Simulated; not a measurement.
# The first electron to leave Ru

Ru stands in [Kr] 4d7 5s1. From which sub-shell is an electron easiest to take? Each removal is a run of its own. The parent's configuration is the lowest that an earlier search found at this level.

Program: a radial shooting solver on a logarithmic mesh, Libxc functionals. Level of theory: non-relativistic Kohn-Sham, PBE, spin-polarised, spherical densities, point nucleus; open shells are filled with parallel spins first. These are calculated values, not measurements, unless marked.

4 further runs of the same task are left out: 4 set aside as unsound or not needed.

**What was measured.**

NIST reports: ionisation energy of Ru 7.3605 eV.

How close the calculation comes is told below.

### 1 Starting point

| Quantity | Value |
| --- | --- |
| element | ruthenium (Z = 44) |
| charge | 0 |
| electrons | 44 |
| configuration | [Kr] 4d7 5s1 |

Outer shells as boxes (Hund's rule):

Ru
```
[Kr] core
4d [↑↓][↑↓][↑ ][↑ ][↑ ]
5s [↑ ]
```

In the logs a row gives level, spin channel, occupation and eigenvalue; Etot, Ekin, Encl (electron-nucleus), Eh (Hartree) and Exc are energies, all in hartree; err is the last residual, it the number of iterations.

### 2 The parent, Ru

Input:

```text
Z 44
configuration [Kr] 4d7 5s1
relativity non-relativistic
functional pbe,pbe
spin polarised
nucleus point
```

The log of the run:

```text
1s      1   1.0000        -783.91262419
2s      1   1.0000        -110.64245680
2p      1   3.0000        -102.36243850
3s      1   1.0000         -19.39709021
3p      1   3.0000         -16.15021663
3d      1   5.0000         -10.17937957
4s      1   1.0000          -2.65153106
4p      1   3.0000          -1.68926726
4d      1   5.0000          -0.23071120
5s      1   1.0000          -0.16102357
1s      2   1.0000        -783.91223432
2s      2   1.0000        -110.62727691
2p      2   3.0000        -102.35126133
3s      2   1.0000         -19.38951995
3p      2   3.0000         -16.14139514
3d      2   5.0000         -10.16574007
4s      2   1.0000          -2.58121778
4p      2   3.0000          -1.61541794
4d      2   2.0000          -0.15339792
5s      2   0.0000          -0.10897816
Etot -4443.238039861783
Ekin 4441.236251241244
Encl -10579.327444865174
Eh 1825.674736214119
Exc -130.8215824519733
err 4.112741733879756e-09
it 13
```

4d down is the highest filled level (-4.174 eV).

From the orbitals of this run (lengths in bohr):

```
  level  occupation  energy (eV)    <r>  outermost maximum (interpolated)  90 % within  nodes
  4s up           1      -72.152  1.050                             0.941         1.53      3
4s down           1      -70.239  1.047                             0.939         1.52      3
  4p up           3      -45.967  1.143                             0.995         1.69      2
4p down           3      -43.958  1.139                             0.992         1.69      2
  4d up           5       -6.278  1.666                              1.21         2.73      1
  5s up           1       -4.382  3.442                              2.81         5.22      4
4d down           2       -4.174  1.700                              1.20         2.82      1
5s down           0       -2.965  3.658                              2.91         5.61      4
```

Radial density 4πr²ρ:

```
r (bohr)  4πr²ρ (e/bohr)
 0.00154           1.549
 0.00239           3.465
 0.00371           7.437
 0.00581           15.15
 0.00902           27.58
  0.0140           43.12
  0.0219           54.07
  0.0340           51.56
  0.0528           47.37
  0.0821           62.16
   0.128           65.10
   0.199           45.43
   0.310           53.82
   0.485           31.87
   0.752           13.16
    1.17           12.80
    1.81           4.727
    2.84           1.239
    4.41          0.2746
    6.85         0.02506
```

### 3 Remove 4d: [Kr] 4d6 5s1

Input:

```text
Z 44
configuration [Kr] 4d6 5s1
relativity non-relativistic
functional pbe,pbe
spin polarised
nucleus point
```

The log of the run:

```text
1s      1   1.0000        -784.33047893
2s      1   1.0000        -111.06914934
2p      1   3.0000        -102.78776360
3s      1   1.0000         -19.82036793
3p      1   3.0000         -16.57382180
3d      1   5.0000         -10.60458884
4s      1   1.0000          -3.07905932
4p      1   3.0000          -2.11254467
4d      1   5.0000          -0.62404759
5s      1   1.0000          -0.44026521
1s      2   1.0000        -784.32989649
2s      2   1.0000        -111.04662206
2p      2   3.0000        -102.77117052
3s      2   1.0000         -19.80911975
3p      2   3.0000         -16.56071445
3d      2   5.0000         -10.58433177
4s      2   1.0000          -2.97432287
4p      2   3.0000          -2.00288336
4d      2   1.0000          -0.51037974
5s      2   0.0000          -0.36442708
Etot -4442.912723218689
Ekin 4440.944561563935
Encl -10561.084233174766
Eh 1807.7473489866293
Exc -130.52040059448672
err 5.772135600213387e-10
it 15
```

E − E(parent) = 8.852 eV.

### 4 Remove 5s: [Kr] 4d7

Input:

```text
Z 44
configuration [Kr] 4d7
relativity non-relativistic
functional pbe,pbe
spin polarised
nucleus point
```

The log of the run:

```text
1s      1   1.0000        -784.18225218
2s      1   1.0000        -110.90867213
2p      1   3.0000        -102.62880567
3s      1   1.0000         -19.66426077
3p      1   3.0000         -16.41737968
3d      1   5.0000         -10.44633069
4s      1   1.0000          -2.92275255
4p      1   3.0000          -1.96133296
4d      1   5.0000          -0.49737169
1s      2   1.0000        -784.18245912
2s      2   1.0000        -110.89326680
2p      2   3.0000        -102.61758556
3s      2   1.0000         -19.65707582
3p      2   3.0000         -16.40891054
3d      2   5.0000         -10.43281995
4s      2   1.0000          -2.85193627
4p      2   3.0000          -1.88739501
4d      2   2.0000          -0.42517474
Etot -4442.970161384899
Ekin 4440.97997225162
Encl -10567.27643242768
Eh 1813.9864274384404
Exc -130.66012864728006
err 1.536764649693268e-09
it 15
```

E − E(parent) = 7.289 eV.

### 5 Remove 4p: [Ar] 3d10 4s2 4p5 4d7 5s1

Input:

```text
Z 44
configuration [Ar] 3d10 4s2 4p5 4d7 5s1
relativity non-relativistic
functional pbe,pbe
spin polarised
nucleus point
```

The log of the run:

```text
1s      1   1.0000        -784.46928628
2s      1   1.0000        -111.16649795
2p      1   3.0000        -102.89090672
3s      1   1.0000         -19.91625449
3p      1   3.0000         -16.67028295
3d      1   5.0000         -10.69890102
4s      1   1.0000          -3.14232476
4p      1   3.0000          -2.16923603
4d      1   5.0000          -0.65931500
5s      1   1.0000          -0.44364836
1s      2   1.0000        -784.46154072
2s      2   1.0000        -111.14411979
2p      2   3.0000        -102.87060738
3s      2   1.0000         -19.89941680
3p      2   3.0000         -16.65083741
3d      2   5.0000         -10.67345066
4s      2   1.0000          -3.01839061
4p      2   2.0000          -2.04459195
4d      2   2.0000          -0.54346011
5s      2   0.0000          -0.37843990
Etot -4441.415808121607
Ekin 4439.449177433464
Encl -10554.834629524288
Eh 1804.3574115492652
Exc -130.3877675800481
err 1.6427343955090728e-09
it 14
```

E − E(parent) = 49.585 eV.

### 6 Remove 4s: [Ar] 3d10 4s1 4p6 4d7 5s1

Input:

```text
Z 44
configuration [Ar] 3d10 4s1 4p6 4d7 5s1
relativity non-relativistic
functional pbe,pbe
spin polarised
nucleus point
```

The log of the run:

```text
1s      1   1.0000        -784.49473623
2s      1   1.0000        -111.19427839
2p      1   3.0000        -102.91610657
3s      1   1.0000         -19.94678751
3p      1   3.0000         -16.70031995
3d      1   5.0000         -10.72891210
4s      1   1.0000          -3.15682580
4p      1   3.0000          -2.18130934
4d      1   5.0000          -0.66519382
5s      1   1.0000          -0.44318452
1s      2   1.0000        -784.48524777
2s      2   1.0000        -111.16920855
2p      2   3.0000        -102.89559269
3s      2   1.0000         -19.92711905
3p      2   3.0000         -16.67870623
3d      2   5.0000         -10.70142495
4s      2   0.0000          -3.02773570
4p      2   3.0000          -2.05356704
4d      2   2.0000          -0.55025303
5s      2   0.0000          -0.37934210
Etot -4440.441821865497
Ekin 4438.475666372484
Encl -10552.018395191088
Eh 1803.4527680532842
Exc -130.35186110017813
err 1.628002409106661e-09
it 14
```

E − E(parent) = 76.089 eV.

### 7 Ion rearranged (move 4d to 5p after a removal): [Kr] 4d6 5p1

Input:

```text
Z 44
configuration [Kr] 4d6 5p1
relativity non-relativistic
functional pbe,pbe
spin polarised
nucleus point
```

The log of the run:

```text
1s      1   1.0000        -784.37472750
2s      1   1.0000        -111.11249341
2p      1   3.0000        -102.83112472
3s      1   1.0000         -19.86430082
3p      1   3.0000         -16.61777070
3d      1   5.0000         -10.64849596
4s      1   1.0000          -3.12395174
4p      1   3.0000          -2.15719178
4d      1   5.0000          -0.66476878
5p      1   1.0000          -0.29585336
1s      2   1.0000        -784.37448586
2s      2   1.0000        -111.08999542
2p      2   3.0000        -102.81444874
3s      2   1.0000         -19.85336057
3p      2   3.0000         -16.60489540
3d      2   5.0000         -10.62834382
4s      2   1.0000          -3.01902532
4p      2   3.0000          -2.04768385
4d      2   1.0000          -0.55337744
5p      2   0.0000          -0.23395262
Etot -4442.744470369198
Ekin 4440.780553527788
Encl -10558.928747367852
Eh 1805.8721098304782
Exc -130.46838635961063
err 1.0617273695751326e-09
it 14
```

E − E(parent) = 13.431 eV.

### 8 What came out

```
                                          case        final configuration  Δ-SCF (eV)  −ε of the level emptied (eV)
                                     remove 5s                   [Kr] 4d7       7.289                         4.382
                                     remove 4d               [Kr] 4d6 5s1       8.852                         4.174
ion rearranged (move 4d to 5p after a removal)               [Kr] 4d6 5p1      13.431                             -
                                     remove 4p  [Ar] 3d10 4s2 4p5 4d7 5s1      49.585                        43.958
                                     remove 4s  [Ar] 3d10 4s1 4p6 4d7 5s1      76.089                        70.239
```

In words: Removal from 5s costs least (7.289 eV), ahead of 4d (8.852 eV). The highest eigenvalue of the parent belongs to 4d down, so the eigenvalues alone would have pointed elsewhere. NIST lists 7.361 eV (measured), between the same two configurations. Relativity is left out here, which matters for elements this heavy. Open shells are spherical and high-spin; term and fine-structure splittings are not resolved.

Timing: 6 timed runs behind this needed 0.18 to 3.6 s of wall time each (median 0.18 s), on one thread (processor not recorded).
